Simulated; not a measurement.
# SrSnP (P4/nmm): equation of state, part 2 of 3

Aim: the bulk modulus of SrSnP (P4/nmm) from energies at several volumes around the relaxed one, with shape and atoms relaxed at each.

DFT PBE, scalar-relativistic, plane waves, PAW. The steps go on from the part before.

### 4 Volume × 0.960

input.yaml reads:

```yaml
crystal:
  lattice:
    - [4.3313174375, 0.0, 0.0]
    - [0.0, 4.3313174375, 0.0]
    - [0.0, 0.0, 8.9176705863]
  atoms:
    - { symbol: Sr, position: [0.0, 0.5, 0.6665893218] }
    - { symbol: Sr, position: [0.5, 0.0, 0.3334106782] }
    - { symbol: Sn, position: [0.5, 0.0, 0.9476822911] }
    - { symbol: Sn, position: [0.0, 0.5, 0.0523177089] }
    - { symbol: P, position: [0.0, 0.5, 0.3280470504] }
    - { symbol: P, position: [0.5, 0.0, 0.6719529496] }
basis:
  ecutwfc: 420
  ecutrho_ratio: 4
kpoints:
  mp_grid: { grid: [10, 10, 6] }
hamiltonian:
  xc: pbe
scf:
  occupations: { method: gaussian, width: 0.05 }
output:
  forces: true
  stress: true
  eigenvalues: true
relax:
  f_tol: 0.01
  max_steps: 40
  cell: { stress_tol: 0.1, fix: [volume] }
```

The run is started by

```
dft run input.yaml --threads 4 --pin off --max-ram 10240MiB --backend cpu --events-out ev --progress --plain --runs-dir out
```

Output:

```text
Warning: RAYON_NUM_THREADS=4 ignored (pool sized by the plan → 4); use --threads N
Engine: dft, x86_64-unknown-linux-gnu
Pseudopotentials: kind: paw
Pseudopotential: Sr, paw, valence charge 10, recommended cutoff 420 eV (normal), Sr.paw
Pseudopotential: Sn, paw, valence charge 14, recommended cutoff 420 eV (normal), Sn.paw
Pseudopotential: P, paw, valence charge 5, recommended cutoff 420 eV (normal), P.paw
Functional definition: PBE
  parameter kappa = 0.804
  parameter beta = 0.06672455060314922
  exchange = pbe_x(kappa = kappa, mu = beta*pi^2/3)
  correlation = pbe_c(beta = beta)
Crystal: 6 atoms, lattice volume = 167.298 Å³
Basis set: ecut = 420 eV, 3261 PW (Γ), exchange–correlation on 60×60×120 points (8 copies of the dense FFT grid, shifted against one another)
Bands: 35, of which v1, the nominal top of the filled ones, is band 29 counted from 1 (28 counted from 0)
Symmetry: 16 space group operations
Space group: P4/nmm (ITA 129), of the structure as read, at distance tolerance 5.5e-5 Å
k-points: 84 of 600
Non-local potential: Sr, projectors of the file, l = 0: 3, l = 1: 2, l = 2: 2
Non-local potential: Sn, projectors of the file, l = 0: 2, l = 1: 2, l = 2: 2, l = 3: 2
Non-local potential: P, projectors of the file, l = 0: 2, l = 1: 2, l = 2: 2
PAW form: soft (Blöchl's): semilocal exchange-correlation on the pseudo side does not see the compensation charge
PAW one-centre angular grid: Sr, 110 points (default); XC on 64 Gauss nodes
PAW one-centre angular grid: Sn, 590 points (default); XC on 64 Gauss nodes
PAW one-centre angular grid: P, 110 points (default); XC on 64 Gauss nodes
Initial density: superposition of atomic densities (neutral atoms: chi_scale 0, normalization atom), corrected by the library's trained network
Initial wavefunctions: pseudopotential atomic-orbital guess
Functional: x = pbe(κ = 0.804, μ = 0.2195149727645171), c = pbe(β = 0.06672455060314922)
SCF iter   1: F=—  HF=-20652.755573 eV  |F-HF|=—  |Δ(HF+E_count)|=         —  Δρ=1.20e-3  dr2=2.78e-3  ethr=1.77e-3  ⟨swp⟩=12.7  Hψ=17905  notcnv=0  defer=16
preconditioner: auto → Kerker (q_TF=auto, 2.287 Å⁻¹)  [metal: Δε(μ)=0.005 eV  Ē_g=6.707 eV  σ=0.050 eV  W_gap=0.06  n_scr=38 (ndim 8)  ℏωp=13.5 eV  f_vac=0.000  D(μ)=1.69/eV (n_scr^D=2)]
SCF iter   2: F=—  HF=-20652.755051 eV  |F-HF|=—  |Δ(HF+E_count)|=   5.22e-4  Δρ=7.99e-4  dr2=3.40e-3  ethr=4.79e-6  ⟨swp⟩=3.1  Hψ=6904  notcnv=0  defer=63
SCF iter   3: F=—  HF=-20652.755009 eV  |F-HF|=—  |Δ(HF+E_count)|=   4.20e-5  Δρ=5.32e-4  dr2=1.83e-3  ethr=4.79e-6  ⟨swp⟩=1.0  Hψ=2822  notcnv=0  defer=63
SCF iter   4: F=—  HF=-20652.754895 eV  |F-HF|=—  |Δ(HF+E_count)|=   1.14e-4  Δρ=1.10e-4  dr2=9.72e-5  ethr=3.15e-6  ⟨swp⟩=2.0  Hψ=3411  notcnv=0  defer=63
SCF iter   5: F=—  HF=-20652.754874 eV  |F-HF|=—  |Δ(HF+E_count)|=   2.17e-5  Δρ=5.01e-5  dr2=2.98e-5  ethr=1.68e-7  ⟨swp⟩=2.0  Hψ=3465  notcnv=0  defer=63
SCF iter   6: F=—  HF=-20652.754871 eV  |F-HF|=—  |Δ(HF+E_count)|=   3.00e-6  Δρ=2.33e-5  dr2=4.21e-6  ethr=5.15e-8  ⟨swp⟩=2.0  Hψ=3277  notcnv=0  defer=63
SCF iter   7: F=—  HF=-20652.754870 eV  |F-HF|=—  |Δ(HF+E_count)|=   4.13e-7  Δρ=1.04e-5  dr2=9.02e-7  ethr=7.26e-9  ⟨swp⟩=2.0  Hψ=3317  notcnv=0  defer=63
SCF iter   8: F=—  HF=-20652.754870 eV  |F-HF|=—  |Δ(HF+E_count)|=   1.50e-7  Δρ=3.26e-6  dr2=1.01e-7  ethr=1.55e-9  ⟨swp⟩=2.1  Hψ=3694  notcnv=0  defer=63
SCF iter   9: F=-20652.754870 eV  HF=-20652.754870 eV  |F-HF|=1.90e-8  |Δ(HF+E_count)|=   1.35e-8  Δρ=1.50e-6  dr2=2.03e-8  ethr=1.72e-10  ⟨swp⟩=13.2  Hψ=13532  notcnv=0
SCF 1 converged in 9 iterations: F = -20652.754870 eV  dr2 = 2.03e-8
relax step   1: F+E_penalty+E_count = -20652.75487006 eV  Δ(F+E_penalty+E_count) = +0.000e0 eV  max|allowed force component| = 1.066e-1 eV/Å  Δτ_max = 0.0000 Å  P = +1.943 GPa  Ω = 167.298 Å³  fix = [volume]  reactions: volume +1.943 GPa  (9 SCF iters, dr2 threshold 1.00e-7 eV, accepted)
Initial density: handed on by an earlier stage of this run
Initial wavefunctions: those handed on with the density
iter 1 solved again at ethr=4.51e-6 eV; its pass at ethr=3.10e-3 eV (dr2=2.61e-3 eV) is discarded
SCF iter   1: F=—  HF=-20652.756148 eV  |F-HF|=—  |Δ(HF+E_count)|=         —  Δρ=7.20e-4  dr2=3.36e-3  ethr=4.51e-6  ⟨swp⟩=3.0  Hψ=16125  notcnv=0
preconditioner: auto → Kerker (q_TF=auto, 2.287 Å⁻¹)  [metal: Δε(μ)=0.012 eV  Ē_g=6.694 eV  σ=0.050 eV  W_gap=0.13  n_scr=38 (ndim 8)  ℏωp=13.5 eV  f_vac=0.000  D(μ)=1.88/eV (n_scr^D=4)]
SCF iter   2: F=—  HF=-20652.755762 eV  |F-HF|=—  |Δ(HF+E_count)|=   3.86e-4  Δρ=4.06e-4  dr2=1.10e-3  ethr=4.51e-6  ⟨swp⟩=1.0  Hψ=2942  notcnv=0
SCF iter   3: F=—  HF=-20652.755597 eV  |F-HF|=—  |Δ(HF+E_count)|=   1.66e-4  Δρ=9.87e-5  dr2=3.07e-5  ethr=1.90e-6  ⟨swp⟩=2.3  Hψ=4280  notcnv=0
SCF iter   4: F=—  HF=-20652.755562 eV  |F-HF|=—  |Δ(HF+E_count)|=   3.44e-5  Δρ=2.67e-5  dr2=7.01e-6  ethr=5.29e-8  ⟨swp⟩=2.1  Hψ=3857  notcnv=0
SCF iter   5: F=—  HF=-20652.755562 eV  |F-HF|=—  |Δ(HF+E_count)|=   6.79e-7  Δρ=1.15e-5  dr2=7.72e-7  ethr=1.21e-8  ⟨swp⟩=2.7  Hψ=4931  notcnv=0
SCF iter   6: F=-20652.755562 eV  HF=-20652.755562 eV  |F-HF|=3.72e-8  |Δ(HF+E_count)|=   3.20e-8  Δρ=4.49e-6  dr2=7.43e-8  ethr=1.03e-9  ⟨swp⟩=8.9  Hψ=13686  notcnv=0
SCF 2 converged in 6 iterations: F = -20652.755562 eV  dr2 = 7.43e-8
relax step   2: F+E_penalty+E_count = -20652.75556165 eV  Δ(F+E_penalty+E_count) = -6.916e-4 eV  max|allowed force component| = 4.453e-2 eV/Å  Δτ_max = 0.0149 Å  P = +1.800 GPa  Ω = 167.298 Å³  fix = [volume]  reactions: volume +1.800 GPa  (6 SCF iters, dr2 threshold 6.00e-7 eV, accepted)
iter 1 solved again at ethr=2.61e-6 eV; its pass at ethr=3.10e-3 eV (dr2=1.52e-3 eV) is discarded
SCF iter   1: F=—  HF=-20652.756184 eV  |F-HF|=—  |Δ(HF+E_count)|=         —  Δρ=4.95e-4  dr2=1.85e-3  ethr=2.61e-6  ⟨swp⟩=3.0  Hψ=15684  notcnv=0
preconditioner: auto → Kerker (q_TF=auto, 2.287 Å⁻¹)  [metal: Δε(μ)=0.015 eV  Ē_g=6.705 eV  σ=0.050 eV  W_gap=0.17  n_scr=38 (ndim 8)  ℏωp=13.5 eV  f_vac=0.000  D(μ)=1.77/eV (n_scr^D=2)]
SCF iter   2: F=—  HF=-20652.755999 eV  |F-HF|=—  |Δ(HF+E_count)|=   1.85e-4  Δρ=2.89e-4  dr2=6.80e-4  ethr=2.61e-6  ⟨swp⟩=1.0  Hψ=2941  notcnv=0
SCF iter   3: F=—  HF=-20652.755898 eV  |F-HF|=—  |Δ(HF+E_count)|=   1.01e-4  Δρ=6.32e-5  dr2=2.22e-5  ethr=1.17e-6  ⟨swp⟩=2.5  Hψ=3859  notcnv=0
SCF iter   4: F=—  HF=-20652.755873 eV  |F-HF|=—  |Δ(HF+E_count)|=   2.43e-5  Δρ=2.16e-5  dr2=3.27e-6  ethr=3.83e-8  ⟨swp⟩=2.2  Hψ=3992  notcnv=0
SCF iter   5: F=—  HF=-20652.755873 eV  |F-HF|=—  |Δ(HF+E_count)|=   3.17e-7  Δρ=9.53e-6  dr2=4.37e-7  ethr=5.64e-9  ⟨swp⟩=3.0  Hψ=5424  notcnv=0
SCF iter   6: F=-20652.755873 eV  HF=-20652.755873 eV  |F-HF|=2.31e-8  |Δ(HF+E_count)|=   3.20e-8  Δρ=3.40e-6  dr2=4.94e-8  ethr=2.14e-10  ⟨swp⟩=9.5  Hψ=14428  notcnv=0
SCF 3 converged in 6 iterations: F = -20652.755873 eV  dr2 = 4.94e-8
relax step   3: F+E_penalty+E_count = -20652.75587299 eV  Δ(F+E_penalty+E_count) = -3.113e-4 eV  max|allowed force component| = 1.772e-2 eV/Å  Δτ_max = 0.0084 Å  P = +1.840 GPa  Ω = 167.298 Å³  energy of the carried Pulay correction = -9.535e-18 eV  fix = [volume]  reactions: volume +1.840 GPa  (6 SCF iters, dr2 threshold 1.24e-7 eV, accepted)
[... 9 lines left out ...]
relax step   4: F+E_penalty+E_count = -20652.75588592 eV  Δ(F+E_penalty+E_count) = -1.293e-5 eV  max|allowed force component| = 1.911e-2 eV/Å  Δτ_max = 0.0044 Å  P = +1.856 GPa  Ω = 167.298 Å³  energy of the carried Pulay correction = +1.208e-16 eV  fix = [volume]  reactions: volume +1.856 GPa  (6 SCF iters, dr2 threshold 1.96e-8 eV, accepted)
[... 8 lines left out ...]
relax step   5: F+E_penalty+E_count = -20652.75593141 eV  Δ(F+E_penalty+E_count) = -4.549e-5 eV  max|allowed force component| = 4.406e-4 eV/Å  Δτ_max = 0.0017 Å  P = +1.844 GPa  Ω = 167.298 Å³  energy of the carried Pulay correction = +6.357e-18 eV  fix = [volume]  reactions: volume +1.844 GPa  (5 SCF iters, dr2 threshold 2.28e-8 eV, accepted)
Initial wavefunctions: pseudopotential atomic-orbital guess (no wavefunctions were taken with the density)
iter 1 solved again at ethr=1.46e-6 eV; its pass at ethr=3.10e-3 eV (dr2=8.47e-4 eV) is discarded
SCF iter   1: F=—  HF=-20652.755955 eV  |F-HF|=—  |Δ(HF+E_count)|=         —  Δρ=4.72e-6  dr2=3.01e-8  ethr=1.46e-6  ⟨swp⟩=4.0  Hψ=25908  notcnv=0
eigensolver tolerance schedule: the retry pair's looser diagonalisation over-reported the residual by 28132.01 of it (diagonalisation noise at an unbounded share of the residual, at the tolerance the schedule requests for it); recorded, not acted on — ethr = c·dr2/N_el stays at c = 1.0e-1
preconditioner: auto → Kerker (q_TF=auto, 2.287 Å⁻¹)  [metal: Δε(μ)=0.011 eV  Ē_g=6.702 eV  σ=0.050 eV  W_gap=0.12  n_scr=38 (ndim 8)  ℏωp=13.5 eV  f_vac=0.000  D(μ)=1.79/eV (n_scr^D=2)]
SCF iter   2: F=—  HF=-20652.755933 eV  |F-HF|=—  |Δ(HF+E_count)|=   2.13e-5  Δρ=3.07e-6  dr2=1.49e-8  ethr=5.19e-11  ⟨swp⟩=5.0  Hψ=9183  notcnv=0
SCF iter   3: F=—  HF=-20652.755933 eV  |F-HF|=—  |Δ(HF+E_count)|=   2.85e-9  Δρ=2.02e-6  dr2=8.28e-9  ethr=2.57e-11  ⟨swp⟩=2.2  Hψ=4935  notcnv=0
SCF iter   4: F=—  HF=-20652.755933 eV  |F-HF|=—  |Δ(HF+E_count)|=   1.12e-9  Δρ=1.30e-6  dr2=2.85e-9  ethr=1.43e-11  ⟨swp⟩=2.0  Hψ=5239  notcnv=0
SCF iter   5: F=—  HF=-20652.755933 eV  |F-HF|=—  |Δ(HF+E_count)|=  3.31e-10  Δρ=1.19e-6  dr2=1.58e-9  ethr=4.92e-12  ⟨swp⟩=1.2  Hψ=2960  notcnv=0
SCF iter   6: F=—  HF=-20652.755933 eV  |F-HF|=—  |Δ(HF+E_count)|=  3.53e-10  Δρ=7.36e-7  dr2=5.60e-10  ethr=2.73e-12  ⟨swp⟩=2.4  Hψ=5197  notcnv=0
SCF iter   7: F=-20652.755933 eV  HF=-20652.755933 eV  |F-HF|=1.02e-10  |Δ(HF+E_count)|=  1.31e-10  Δρ=3.67e-7  dr2=1.38e-10  ethr=1.00e-12  ⟨swp⟩=6.7  Hψ=14279  notcnv=0
SCF 6 converged in 7 iterations: F = -20652.755933 eV  dr2 = 1.38e-10
relax step   6: F+E_penalty+E_count = -20652.75593348 eV  Δ(F+E_penalty+E_count) = -2.069e-6 eV  max|allowed force component| = 4.108e-4 eV/Å  Δτ_max = 0.0000 Å  P = +1.843 GPa  Ω = 167.298 Å³  fix = [volume]  reactions: volume +1.843 GPa  stress off target by 2.19e-3 GPa on what of the cell is left free  SCF on the basis re-selected at this cell (its energy is not comparable with the rows above)  (7 SCF iters)
basis re-selected at this cell: Δ(F+E_penalty+E_count) = -2.069e-6 eV, ΔP = -0.000 GPa vs the last step (what re-selecting the basis moved, of the pressure what is left beyond the Pulay correction that the steps carried, after the strain that the cell walked since its last selection, with what the two solves' SCF thresholds leave and, on support functions, any second-order correction that the steps lacked; it is no measure of the basis error at this ecutwfc). This SCF's stress stands 2.19e-3 GPa from its target on what of the cell is left free (relax.cell.stress_tol is 1.00e-1 GPa) and its largest allowed force component is 4.11e-4 eV/Å (relax.f_tol is 1.00e-2 eV/Å): within both
SCF converged after 7 iterations
Free energy (F): -20652.755933 eV
Harris-Foulkes:  -20652.755933 eV  (|F-HF|=1.02e-10)
Internal energy: -20652.753690 eV  (E = F + TS)
E sigma→0 (E₀):  -20652.754812 eV
Entropy (-TS):   -0.002243 eV (-0.374 meV/atom)
Fermi energy:    8.174794 eV
--- Per-component energies (eV) ---
  E_band       = -390.491556
  E_kinetic    = 1005.644017
  E_local      = -3869.793164  (includes V_loc(G=0)·N_el)
  E_nonlocal   = 407.657903
  E_hartree    = 1756.815217
  E_xc         = -1235.754240
  E_vxc        = -639.102881  (∫ρ·V_xc dr)
  E_paw        = -14801.670943  (= ΣΔE_a)
  E_vpaw       = -808.528410  (= ΣTr[D̂ρ^β])
  E_aug_tail   = 0.000003  (compensation charges beyond the density's cutoff)
  E_ewald      = -3915.652484
  E_smearing   = -0.002243  (= −TS)
  E_closure    = 0.000000  (closes the sum)
  Σ components = -20652.755933   (vs F -20652.755933, Δ=0.00e0)
--- Forces (eV/Å), atoms counted from 1 ---
  atom   1  Sr     0.00000000     0.00000000     0.00025032
  atom   2  Sr     0.00000000     0.00000000    -0.00025032
  atom   3  Sn     0.00000000     0.00000000    -0.00020595
  atom   4  Sn     0.00000000     0.00000000     0.00020595
  atom   5  P      0.00000000     0.00000000    -0.00041081
  atom   6  P      0.00000000     0.00000000     0.00041081
  max |Σ_I F_I| component: 0.00e0 eV/Å
--- Stress (GPa, compression-positive) ---
        1.842280       0.000000       0.000000
        0.000000       1.842280       0.000000
        0.000000       0.000000       1.845570
  P = ⅓ Tr σ = 1.8434 GPa (18.434 kbar)
--- Band table (eV; the first three rows and the last of 84) ---
  k-point 0: bands = ["-26.6350", "-26.6237", "-13.4632", "-13.3922", "-13.3377", "-13.3006", "-13.2641", "-13.2641", "-13.2637", "-13.2637", "-13.2520", "-13.1832", "-8.8864", "-8.7702", "-8.6411", "-8.6411", "-8.5921", "-8.5921", "-2.5485", "-1.6727", "-0.0597", "3.5904", "5.4598", "6.5645", "6.5645", "6.6580", "7.6778", "7.6778", "8.2038", "8.2038", "9.3214", "10.3414", "10.8425", "11.7411", "12.0808"]
  k-point 1: bands = ["-26.6350", "-26.6237", "-13.4632", "-13.3922", "-13.3377", "-13.3007", "-13.2641", "-13.2641", "-13.2637", "-13.2637", "-13.2520", "-13.1832", "-8.8846", "-8.7719", "-8.6409", "-8.6409", "-8.5923", "-8.5923", "-2.5137", "-1.7239", "-0.0453", "3.4844", "5.6934", "6.5620", "6.5620", "6.7274", "7.5984", "7.5984", "8.3452", "8.3452", "9.3453", "10.2177", "10.2715", "11.7187", "11.8763"]
  k-point 2: bands = ["-26.6350", "-26.6238", "-13.4632", "-13.3922", "-13.3378", "-13.3007", "-13.2641", "-13.2641", "-13.2637", "-13.2637", "-13.2520", "-13.1832", "-8.8810", "-8.7755", "-8.6404", "-8.6404", "-8.5928", "-8.5928", "-2.4282", "-1.8413", "-0.0170", "3.3102", "6.1975", "6.5569", "6.5569", "6.8732", "7.4938", "7.4938", "8.5923", "8.5923", "9.2982", "9.4019", "10.1334", "11.3203", "11.3203"]
  k-point 83: bands = ["-26.6199", "-26.6199", "-13.3764", "-13.3764", "-13.3046", "-13.3046", "-13.2710", "-13.2710", "-13.2681", "-13.2681", "-13.2663", "-13.2663", "-8.8002", "-8.8002", "-8.7571", "-8.7571", "-8.6856", "-8.6856", "-1.5787", "-1.5787", "1.9704", "1.9704", "4.4054", "4.4054", "6.2347", "6.2347", "6.4108", "6.4108", "7.6032", "7.6032", "9.1066", "9.1066", "10.4557", "10.4557", "13.0226"]
--- Relaxed structure (5 steps of the walk, 5 accepted, 1 SCFs on fresh bases) ---
  F+E_penalty+E_count = -20652.75593348 eV   max|allowed force component| = 4.108e-4 eV/Å   (the final SCF, on the basis selected at the relaxed cell)
  cell:  # Å, volume = 167.2983 Å³
    - [4.330858462996095, -2.3654659869057668e-36, 0.0]
    - [-2.3654659869057668e-36, 4.330858462996095, 0.0]
    - [0.0, 0.0, 8.919560835242944]
  atoms:
    - { symbol: Sr, position: [-5.4278836302552685e-39, 0.5, 0.6671241374781225] }
    - { symbol: Sr, position: [0.5, -7.237178173673761e-39, 0.33287586252187756] }
    - { symbol: Sn, position: [0.5, -7.237178173673761e-39, 0.9478086803630125] }
    - { symbol: Sn, position: [-3.799518541178734e-38, 0.5, 0.05219131963698793] }
    - { symbol: P, position: [3.799518541178742e-38, 0.5, 0.328937950278965] }
    - { symbol: P, position: [0.5, 1.4474356347347605e-38, 0.6710620497210352] }
```

Wall time 40 s (4 threads of Intel Xeon Platinum 8375C at 2.90GHz (Ice Lake), shared host); peak memory 0.81 GiB.

How the relaxation went:

| step | energy from step 1 (meV/atom) | largest force component (eV/Å) | pressure (GPa) | volume (Å³/atom) |
| --- | --- | --- | --- | --- |
| 1 | 0.0 | 0.107 | 1.94 | 27.883 |
| 2 | -0.1 | 0.045 | 1.80 | 27.883 |
| 3 | -0.2 | 0.018 | 1.84 | 27.883 |
| 4 | -0.2 | 0.019 | 1.86 | 27.883 |
| 5 | -0.2 | 0.000 | 1.84 | 27.883 |
| 6 | -0.2 | 0.000 | 1.84 | 27.883 |

Step 1 is the start. Step 6 repeats the geometry before it on a plane-wave basis chosen anew for the final cell, which leaves the energy as it was.

In short: volume 27.883 Å³/atom, pressure 1.84 GPa, metallic.

(Continued in part 3 of 3.)
